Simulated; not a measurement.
# CH₄AsBS: single points with varied inputs, part 2 of 2

Gaussian basis; the settings change from run to run.

### Step 7. B2PLYP/def2-TZVPP

Set apart from the defaults: a point charge of 0.50 e beside it.

The input, in.yaml:

```yaml
crystal:
  periodic: [false, false, false]
  atoms:
    - {symbol: B, position_ang: [-1.235020, 0.276415, -0.686153]}
    - {symbol: S, position_ang: [-0.252551, 1.528732, 0.086798]}
    - {symbol: C, position_ang: [1.030311, 0.278036, 0.389403]}
    - {symbol: As, position_ang: [0.183098, -1.187036, -0.690596]}
    - {symbol: H, position_ang: [-2.345093, 0.395222, -1.094865]}
    - {symbol: H, position_ang: [1.100275, 0.042665, 1.449673]}
    - {symbol: H, position_ang: [2.004114, 0.590811, 0.014479]}
    - {symbol: H, position_ang: [-0.393034, -1.981945, 0.475462]}
basis:
  gaussian: {orbitals: def2-TZVPP, point_charges: [{charge: 0.50, position_ang: [6.421, -0.637, -0.357]}]}
hamiltonian: {xc: {name: B2PLYP}}
output: {forces: true}
```

Command:

```bash
dft run in.yaml --threads 2 --pin off --events-out ev --progress --plain --max-ram 4352MiB
```

Log (excerpt; [...] marks lines left out):

```text
Functional definition: B2PLYP
  name "B2PLYP"
  cite "Grimme, J. Chem. Phys. 124, 034108 (2006) doi:10.1063/1.2148954"
  cite "Becke, Phys. Rev. A 38, 3098 (1988) doi:10.1103/PhysRevA.38.3098"
  cite "Lee, Yang & Parr, Phys. Rev. B 37, 785 (1988) doi:10.1103/PhysRevB.37.785"
[...]
1256 factors; integrals over basis functions are off by at most 1.1e-3 eV
[...]
mean field -73434.41638819 eV, -2698.6650266307 hartree, gradient 3.6e-6 eV, S^2 0.000000; 0 other end points of the search recorded, 0 dependent functions left out
16 core orbitals not correlated: weight in the atoms' cores, before any rotation towards them, 1.000 or more for the frozen orbitals, at most 0.000 for the correlated occupied ones
reference -73434.41654863 eV, -2698.6650325267 hartree; 16, 16 occupied and 176, 176 virtual orbitals, 1256 factors
second order -23.79799981 eV of doubles, -0.00000000 eV of singles
[...]
Total energy: -73440.84200858 eV, -2698.9011638245 hartree
Atom 0 at    -1.235020     0.276415    -0.686153 Å, force    -0.267725     0.009438    -0.130863 eV/Å
Atom 1 at    -0.252551     1.528732     0.086798 Å, force    -0.089284     0.317229     0.039396 eV/Å
Atom 2 at     1.030311     0.278036     0.389403 Å, force     0.258437    -0.038837     0.200733 eV/Å
Atom 3 at     0.183098    -1.187036    -0.690596 Å, force    -0.062046    -0.311815    -0.022441 eV/Å
Atom 4 at    -2.345093     0.395222    -1.094865 Å, force     0.178331    -0.027967     0.064096 eV/Å
Atom 5 at     1.100275     0.042665     1.449673 Å, force     0.000989     0.024039    -0.096177 eV/Å
Atom 6 at     2.004114     0.590811     0.014479 Å, force    -0.082393    -0.006032     0.031159 eV/Å
Atom 7 at    -0.393034    -1.981945     0.475462 Å, force     0.057879     0.039710    -0.079359 eV/Å
Dipole moment:     0.015461    -0.040181     0.146169 e Å
```

Wall time 21 s (2 threads of Arm Neoverse V1, shared host); peak memory 0.66 GiB.

Largest force 0.332 eV/Å, dipole 0.73 D.

### Step 8. CAM-B3LYP/def2-SVP

This run has unrestricted orbitals, D3(BJ) dispersion.

in.yaml: that of step 7 with these lines changed.

```diff
@@ -12,4 +12,5 @@
 basis:
-  gaussian: {orbitals: def2-TZVPP, point_charges: [{charge: 0.50, position_ang: [6.421, -0.637, -0.357]}]}
-hamiltonian: {xc: {name: B2PLYP}}
+  gaussian: {orbitals: def2-SVP}
+magnetization: {spin_polarized: true, initial_magnetization: 0}
+hamiltonian: {xc: {name: CAM-B3LYP}, dispersion: d3bj}
 output: {forces: true}
```

The command is unchanged.

Log (excerpt; [...] marks lines left out):

```text
Functional definition: CAM-B3LYP
  name "CAM-B3LYP"
  cite "Yanai, Tew & Handy, Chem. Phys. Lett. 393, 51 (2004) doi:10.1016/j.cplett.2004.06.011"
  cite "Iikura, Tsuneda, Yanai & Hirao, J. Chem. Phys. 115, 3540 (2001) doi:10.1063/1.1383587"
  cite "Becke, Phys. Rev. A 38, 3098 (1988) doi:10.1103/PhysRevA.38.3098"
  cite "Lee, Yang & Parr, Phys. Rev. B 37, 785 (1988) doi:10.1103/PhysRevB.37.785"
  cite "Vosko, Wilk & Nusair, Can. J. Phys. 58, 1200 (1980) doi:10.1139/p80-159"
[...]
  # Exact exchange under (alpha + beta erf(omega r))/r, Becke's under what is left of 1/r.
[...]
975 factors; integrals over basis functions are off by at most 1.2e-3 eV
288 factors; integrals over basis functions are off by at most 8.4e-6 eV
[...]
mean field -73445.17106420 eV, -2699.0602536842 hartree, gradient 4.5e-5 eV, S^2 0.000000; 0 other end points of the search recorded, 0 dependent functions left out
[...]
reference -73445.17117209 eV, -2699.0602576491 hartree; 32, 32 occupied and 66, 66 virtual orbitals, 975 factors
Total energy: -73445.36101016 eV, -2699.0672340696 hartree
Atom 0 at    -1.235020     0.276415    -0.686153 Å, force     0.262563    -0.039190     0.055793 eV/Å
Atom 1 at    -0.252551     1.528732     0.086798 Å, force    -0.223514     0.376646     0.031951 eV/Å
Atom 2 at     1.030311     0.278036     0.389403 Å, force    -0.149670    -0.196180    -0.188836 eV/Å
Atom 3 at     0.183098    -1.187036    -0.690596 Å, force    -0.005812    -0.203046    -0.024236 eV/Å
Atom 4 at    -2.345093     0.395222    -1.094865 Å, force    -0.232363     0.031100    -0.078900 eV/Å
Atom 5 at     1.100275     0.042665     1.449673 Å, force     0.058594    -0.054481     0.288836 eV/Å
Atom 6 at     2.004114     0.590811     0.014479 Å, force     0.277145     0.082208    -0.068567 eV/Å
Atom 7 at    -0.393034    -1.981945     0.475462 Å, force     0.013055     0.002943    -0.016042 eV/Å
Dipole moment:     0.114015    -0.054435     0.151715 e Å
```

Wall time 4.6 s (2 threads of Arm Neoverse V1, shared host); peak memory 0.34 GiB.

Largest force 0.439 eV/Å, dipole 0.95 D, ⟨S²⟩ 0.000.

### Step 9. PBE-QIDH/6-31G

Options: multiplicity 3, coordinates scaled by 1.12.

The input, in.yaml:

```yaml
crystal:
  periodic: [false, false, false]
  atoms:
    - {symbol: B, position_ang: [-1.383223, 0.309585, -0.768491]}
    - {symbol: S, position_ang: [-0.282857, 1.712180, 0.097214]}
    - {symbol: C, position_ang: [1.153948, 0.311400, 0.436131]}
    - {symbol: As, position_ang: [0.205069, -1.329480, -0.773467]}
    - {symbol: H, position_ang: [-2.626504, 0.442648, -1.226249]}
    - {symbol: H, position_ang: [1.232308, 0.047785, 1.623634]}
    - {symbol: H, position_ang: [2.244608, 0.661708, 0.016217]}
    - {symbol: H, position_ang: [-0.440198, -2.219778, 0.532517]}
basis:
  gaussian: {orbitals: 6-31G}
magnetization: {spin_polarized: true, initial_magnetization: 2}
hamiltonian: {xc: {name: PBE-QIDH}}
output: {forces: true}
```

Same command.

Log (excerpt; [...] marks lines left out):

```text
Functional definition: PBE-QIDH
  name "PBE-QIDH"
  cite "Brémond, Sancho-García, Pérez-Jiménez & Adamo, J. Chem. Phys. 141, 031101 (2014) doi:10.1063/1.4890314"
  cite "Perdew, Burke & Ernzerhof, Phys. Rev. Lett. 77, 3865 (1996) doi:10.1103/PhysRevLett.77.3865"
[...]
771 factors; integrals over basis functions are off by at most 2.9e-4 eV
[...]
mean field -73405.97219351 eV, -2697.6197217564 hartree, gradient 2.8e-6 eV, S^2 2.021780; 6 other end points of the search recorded, 0 dependent functions left out
16 core orbitals not correlated: weight in the atoms' cores, before any rotation towards them, 1.000 or more for the frozen orbitals, at most 0.000 for the correlated occupied ones
reference -73405.97220331 eV, -2697.6197221165 hartree; 17, 15 occupied and 35, 37 virtual orbitals, 771 factors
second order -12.96828491 eV of doubles, -0.00000000 eV of singles
[...]
Total energy: -73410.29496494 eV, -2697.7785806765 hartree
Atom 0 at    -1.383223     0.309585    -0.768491 Å, force    -2.372052     0.742091    -0.400836 eV/Å
Atom 1 at    -0.282857     1.712180     0.097214 Å, force     1.102102    -2.553277    -0.497383 eV/Å
Atom 2 at     1.153948     0.311400     0.436131 Å, force     1.597127    -0.356573     0.999831 eV/Å
Atom 3 at     0.205069    -1.329480    -0.773467 Å, force    -0.472181     2.165115     2.871992 eV/Å
Atom 4 at    -2.626504     0.442648    -1.226249 Å, force     2.720680    -0.538834     0.653763 eV/Å
Atom 5 at     1.232308     0.047785     1.623634 Å, force    -0.281958     0.595756    -3.236925 eV/Å
Atom 6 at     2.244608     0.661708     0.016217 Å, force    -3.104526    -0.851865     0.996531 eV/Å
Atom 7 at    -0.440198    -2.219778     0.532517 Å, force     0.810808     0.797587    -1.386973 eV/Å
Dipole moment:     0.568595    -0.544435     0.071035 e Å
```

Wall time 12 s (2 threads of Arm Neoverse V1, shared host).

Largest force 3.628 eV/Å, dipole 3.80 D, ⟨S²⟩ 2.022.

### Step 10. HSE06/def2-mTZVP

Options: multiplicity 3, D3(BJ) dispersion.

The input, in.yaml:

```yaml
crystal:
  periodic: [false, false, false]
  atoms:
    - {symbol: B, position_ang: [-1.235020, 0.276415, -0.686153]}
    - {symbol: S, position_ang: [-0.252551, 1.528732, 0.086798]}
    - {symbol: C, position_ang: [1.030311, 0.278036, 0.389403]}
    - {symbol: As, position_ang: [0.183098, -1.187036, -0.690596]}
    - {symbol: H, position_ang: [-2.345093, 0.395222, -1.094865]}
    - {symbol: H, position_ang: [1.100275, 0.042665, 1.449673]}
    - {symbol: H, position_ang: [2.004114, 0.590811, 0.014479]}
    - {symbol: H, position_ang: [-0.393034, -1.981945, 0.475462]}
basis:
  gaussian: {orbitals: def2-mTZVP}
magnetization: {spin_polarized: true, initial_magnetization: 2}
hamiltonian: {xc: {name: HSE06}, dispersion: d3bj}
```

The command is unchanged.

Log (excerpt; [...] marks lines left out):

```text
Functional definition: HSE06
  name "HSE06"
  cite "Heyd, Scuseria & Ernzerhof, J. Chem. Phys. 118, 8207 (2003) doi:10.1063/1.1564060"
  cite "Krukau, Vydrov, Izmaylov & Scuseria, J. Chem. Phys. 125, 224106 (2006) doi:10.1063/1.2404663"
  cite "Heyd & Scuseria, J. Chem. Phys. 120, 7274 (2004) doi:10.1063/1.1668634"
  cite "Ernzerhof & Perdew, J. Chem. Phys. 109, 3313 (1998) doi:10.1063/1.476928"
  cite "Perdew, Burke & Ernzerhof, Phys. Rev. Lett. 77, 3865 (1996) doi:10.1103/PhysRevLett.77.3865"
  parent pbe
[...]
  # The whole range is PBE's own exchange, as in plane waves. The composition of these papers is wPBEh.
[...]
1060 factors; integrals over basis functions are off by at most 1.1e-3 eV
111 factors; integrals over basis functions are off by at most 4.5e-7 eV
[...]
mean field -73438.28653955 eV, -2698.8072520702 hartree, gradient 1.9e-5 eV, S^2 2.009399; 6 other end points of the search recorded, 0 dependent functions left out
reference -73438.28658069 eV, -2698.8072535817 hartree; 33, 31 occupied and 75, 77 virtual orbitals, 1060 factors
Total energy: -73438.44467669 eV, -2698.8130635028 hartree
```

Run time: 10 s. Hardware: 2 threads of Arm Neoverse V1, shared host; peak memory 0.35 GiB.

⟨S²⟩ 2.009.

### Step 11. The runs in one table

```csv
level,charge,multiplicity,geometry,functions,energy (eV),time
B97M-V/ANO-RCC-VTZP,0,1,relaxed,193,-74147.745,31 s
RPBE/def2-SVP,0,3,relaxed,98,-73437.058,12 s
PBE0/ANO-RCC-VTZP,0,1,relaxed,193,-74151.327,5.5 min
wB97/def2-TZVPP,0,1,relaxed,208,-73459.798,3.6 s
CAM-B3LYP/pcseg-2,0,1,relaxed,193,-73460.212,5.5 s
B2PLYP/def2-TZVPP,0,1,"relaxed, point charge",208,-73440.842,21 s
CAM-B3LYP/def2-SVP,0,1,relaxed,98,-73445.361,4.6 s
PBE-QIDH/6-31G,0,3,scaled,68,-73410.295,12 s
HSE06/def2-mTZVP,0,3,relaxed,108,-73438.445,10 s
```

### Step 12. What came out

This closing draws on all 2 parts.

| quantity | value |
| --- | --- |
| runs | 9 |
| quickest | wB97/def2-TZVPP, 3.6 s |
| slowest | PBE0/ANO-RCC-VTZP, 5.5 min |
| spread of total energies, same state and geometry | 706.0 eV |
| dipole, same state and geometry | 0.95 to 1.03 D |

What this shows: Run time spans a factor of 91, from wB97/def2-TZVPP to PBE0/ANO-RCC-VTZP. The jobs differ in tasks and options as well as level. Total energies at one charge and spin differ by 706 eV between levels, so only differences within one level mean anything. Some of these runs are scalar-relativistic and others not, which shifts the totals of all-electron atoms past neon by eV; core potentials, where a basis has them, take the core out of the total altogether. At the PBE0-D4/def2-TZVP geometry and in the same state, runs without warnings or point charges leave forces up to 0.44 eV/Å (CAM-B3LYP/def2-SVP). At that geometry and state the dipole changes by 9 % between the lowest and highest value.
